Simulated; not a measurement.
Run this with the DFT code, driven from Python and show what comes out.

`rbteo3.py`:
```python
"""Point defect (interstitial) in RbTeO3."""

import dft as az
import numpy as np
from pymatgen.core import Lattice, Structure
from pymatgen.io.ase import AseAtomsAdaptor

FUNCTIONAL = "lda"
CUTOFF_EV = 550
OCCUPATIONS = "fermi_dirac"
SMEARING_WIDTH = 0.1
KMESH = (2, 2, 4)


def main() -> None:
    pmg_structure = Structure(
        Lattice([(4.172344, 0.0, 0.0), (0.0, 4.172344, 0.0), (0.0, 0.0, 4.172344)]),
        ["Rb", "Te", "O", "O", "O"],
        [
            (0.0, 0.0, 0.0),
            (0.5, 0.5, 0.5),
            (0.5, 0.5, 0.0),
            (0.5, 0.0, 0.5),
            (0.0, 0.5, 0.5),
        ],
    )
    cell = az.Crystal.from_ase(AseAtomsAdaptor.get_atoms(pmg_structure))
    host = cell.supercell(2, 2, 1)
    defective = host.interstitial("N", at=(0.0, 0.0, 0.5))

    def settled(structure):
        return (
            structure.calculation()
            .functional(FUNCTIONAL)
            .basis(CUTOFF_EV)  # cutoff of the orbital basis
            .occupations(OCCUPATIONS, width=SMEARING_WIDTH)
            .kpoints(*KMESH)  # the mesh must be finer for metals
            .band_table()
        )


    perfect = settled(host).run().report
    model = (
        settled(defective)
        .relax(force_tolerance=0.02, max_steps=40)
    )
    outcome = model.run()
    r = outcome.report

    n_host, n_defect = len(perfect["lattice"]["sites"]), len(r["lattice"]["sites"])
    print(f"perfect cell: {n_host} atoms, F = {perfect['free_energy_ev']:.4f} eV")
    print(f"defect cell:  {n_defect} atoms, F = {r['free_energy_ev']:.4f} eV")
    # chemical potentials are still to be added to this difference
    print(f"difference {r['free_energy_ev'] - perfect['free_energy_ev']:.4f} eV (no chemical potentials)")

    start = np.array([site.position for site in defective.resolved().sites])
    step = np.array([site.position_frac for site in outcome.lattice.sites]) - start
    moved = np.linalg.norm((step - np.round(step)) @ outcome.lattice.cell_ang, axis=1)
    print("relaxation by atom (A):", " ".join(f"{site.symbol}:{d:.3f}" for site, d in zip(outcome.lattice.sites, moved)))

    for label, run in (("perfect", perfect), ("defect", r)):
        levels, filled = np.array(run["eigenvalues_ev"][0]), np.array(run["occupations"][0])
        top = int(np.argmin(np.abs(levels - run["fermi_energy_ev"])))
        window = slice(max(top - 3, 0), top + 4)
        print(label, "levels near E_F at the first k-point:", ", ".join(f"{e - run['fermi_energy_ev']:.2f} ({f:.2f})" for e, f in zip(levels[window], filled[window])))


if __name__ == "__main__":
    main()
```

```console
$ python rbteo3.py
perfect cell: 20 atoms, F = -46650.2558 eV
defect cell:  21 atoms, F = -47016.5065 eV
difference -366.2507 eV (no chemical potentials)
relaxation by atom (A): Rb:0.000 Te:0.074 O:0.074 O:0.200 O:0.200 Rb:0.000 Te:0.074 O:0.074 O:0.095 O:0.200 Rb:0.000 Te:0.074 O:0.074 O:0.200 O:0.095 Rb:0.000 Te:0.074 O:0.074 O:0.095 O:0.095 N:0.000
perfect levels near E_F at the first k-point: -1.77 (2.00), -1.07 (2.00), -0.35 (1.94), -0.35 (1.94), 1.69 (0.00), 3.14 (0.00), 3.14 (0.00)
defect levels near E_F at the first k-point: -2.10 (2.00), -0.94 (2.00), -0.94 (2.00), 0.91 (0.00), 1.64 (0.00), 1.64 (0.00), 1.89 (0.00)
```

What to keep in mind:
- Total energies depend on the potentials; only differences at equal settings carry meaning. A total without «per atom» is that of the whole cell that was run.
- The cell holds an odd number of electrons and is run without spin, so a magnetic state may lie lower.
- The computed bands are complete only to about 5.6 eV above the Fermi level.
- For a metal this k-point mesh is coarse: on a finer one energies can move by several to tens of meV an atom and pressures by half a GPa or more, differences at one mesh by less.
- The difference holds no chemical potentials.
- Errors of mesh and smearing per atom add up over the supercell, so the energy can be off by tenths of an eV.
- Each cell's levels count from its own Fermi level and aren't aligned; one k-point can hide that the defect cell is metallic.
- This cell is a computed structure, which may not be the phase found in nature.
- Gaps and levels are Kohn-Sham values on a finite set of k-points, without spin-orbit coupling.
- The supercell is small, so the defect meets its images and the energies aren't those of an isolated defect; a partly filled defect level may also lower its energy by spin or distortion. For a charged cell the difference holds no correction, alignment or term for the electrons' reservoir.
- Finished in 4.8 min on 1 thread of Arm Neoverse V2, with other jobs on the host, peak memory 0.92 GiB.
